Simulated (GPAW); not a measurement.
Here is a GPAW 26.7.0 calculation.

Contents of run.py:

```python
import numpy as np
from ase import Atoms
from ase.dft.bandgap import bandgap
from ase.io import write
from ase.units import GPa
from gpaw import GPAW, PW, setup_paths
from gpaw.spinorbit import soc_eigenstates

setup_paths.insert(0, '.')

atoms = Atoms(['Pb', 'Cd', 'S', 'S'],
              cell=[[4.091581, 0.0, 0.0],
                    [0.0, 4.091581, 0.0],
                    [0.0, 0.0, 5.794427]],
              scaled_positions=[[0.5, 0.5, 0.5],
                                [0.0, 0.0, 0.0],
                                [0.5, 0.5, 0.0],
                                [0.0, 0.0, 0.5]],
              pbc=True)

calc = GPAW(mode=PW(600),
            xc='PBEsol',
            kpts={'size': (7, 7, 5), 'gamma': True},
            occupations={'name': 'fermi-dirac', 'width': 0.05},
            nbands=32,
            convergence={'density': 1e-05, 'energy': 1e-05},
            maxiter=150,
            txt='gpaw.txt')
atoms.calc = calc
energy = atoms.get_potential_energy()
forces = atoms.get_forces()
stress = atoms.get_stress()
calc.write('gs.gpw')
write('result.traj', atoms)
print(f'Energy: {energy:.6f} eV')
print('Forces (eV/A):')
print(forces.round(4))
print('Stress (GPa):', (stress / GPa).round(3))
print('Fermi level:', round(calc.get_fermi_level(), 4), 'eV')
print(f'Gap: {bandgap(calc)[0]:.4f} eV, direct: {bandgap(calc, direct=True)[0]:.4f} eV')

path = atoms.cell.bandpath('GXMGZRAZ,XR,MA', npoints=80, eps=1e-4)
bs_calc = calc.fixed_density(kpts=path, symmetry='off', nbands=51,
                             convergence={'bands': 'CBM+6.0', 'eigenstates': 1e-6}, txt='bands.txt')
bs = bs_calc.band_structure()
bs.write('bs.json')
print(f'Gap on the path: {bandgap(bs_calc)[0]:.4f} eV')

soc = soc_eigenstates(bs_calc, theta=0, phi=0)
np.savetxt('soc_bands.dat', soc.eigenvalues(), fmt='%.4f')
mesh = soc_eigenstates('gs.gpw', theta=0, phi=0)
np.savetxt('soc_mesh.dat', mesh.eigenvalues(), fmt='%.4f')
print('Fermi level with spin-orbit coupling:', round(mesh.fermi_level, 4), 'eV')
```

Potentials or basis: PAW data sets generated in the run's folder for this functional, pw.

The run is started by

```sh
$ gpaw-setup -f PBEsol Cd Pb S
$ OMP_NUM_THREADS=1 python run.py
```

Question: Predict the band gap along the path.

Answer: None (metal or under the smearing width).

Question: What does it give for the pressure?

Answer: -4.0 GPa.

Levels at the corners of the path, in eV from the Fermi level:
| point | band 34 | band 35 | band 36 | band 37 | band 38 | band 39 | band 40 | band 41 | band 42 | band 43 |
| --- | --- | --- | --- | --- | --- | --- | --- | --- | --- | --- |
| Γ | -1.80 | -1.62 | -1.62 | -1.60 | -1.60 | -0.89 | -0.89 | 4.44 | 4.44 | 4.46 |
| X | -1.59 | -1.19 | -1.19 | -0.09 | -0.09 | 1.02 | 1.02 | 2.93 | 2.93 | 3.26 |
| M | -2.88 | -2.87 | -2.87 | -2.66 | -2.66 | -0.89 | -0.89 | 4.51 | 4.51 | 4.54 |
| Γ | -1.80 | -1.62 | -1.62 | -1.60 | -1.60 | -0.89 | -0.89 | 4.44 | 4.44 | 4.46 |
| Z | -2.10 | -2.00 | -2.00 | -1.03 | -1.03 | 1.02 | 1.03 | 2.74 | 2.74 | 4.81 |
| R | -1.04 | -1.01 | -1.01 | 0.09 | 0.10 | 0.78 | 0.78 | 1.55 | 1.55 | 2.51 |
| A | -3.55 | -3.43 | -3.43 | -0.54 | -0.54 | 1.79 | 1.79 | 2.36 | 2.36 | 5.10 |
| Z | -2.10 | -2.00 | -2.00 | -1.03 | -1.03 | 1.02 | 1.03 | 2.74 | 2.74 | 4.81 |
| X | -1.59 | -1.19 | -1.19 | -0.09 | -0.09 | 1.02 | 1.02 | 2.93 | 2.93 | 3.26 |
| R | -1.04 | -1.01 | -1.01 | 0.09 | 0.10 | 0.78 | 0.78 | 1.55 | 1.55 | 2.51 |
| M | -2.88 | -2.87 | -2.87 | -2.66 | -2.66 | -0.89 | -0.89 | 4.51 | 4.51 | 4.54 |
| A | -3.55 | -3.43 | -3.43 | -0.54 | -0.54 | 1.79 | 1.79 | 2.36 | 2.36 | 5.10 |

Caveat: spin-orbit coupling was added after a scalar SCF, so levels and gaps hold it while energy, forces, pressure and moments don't; this program's spin-orbit splittings come out too wide for heavy elements.

The PBEsol band structure behind this (4 atoms in its input) took 3.8 min of wall time on one thread of Arm Neoverse V1. The host was shared with other jobs, which can slow a run.
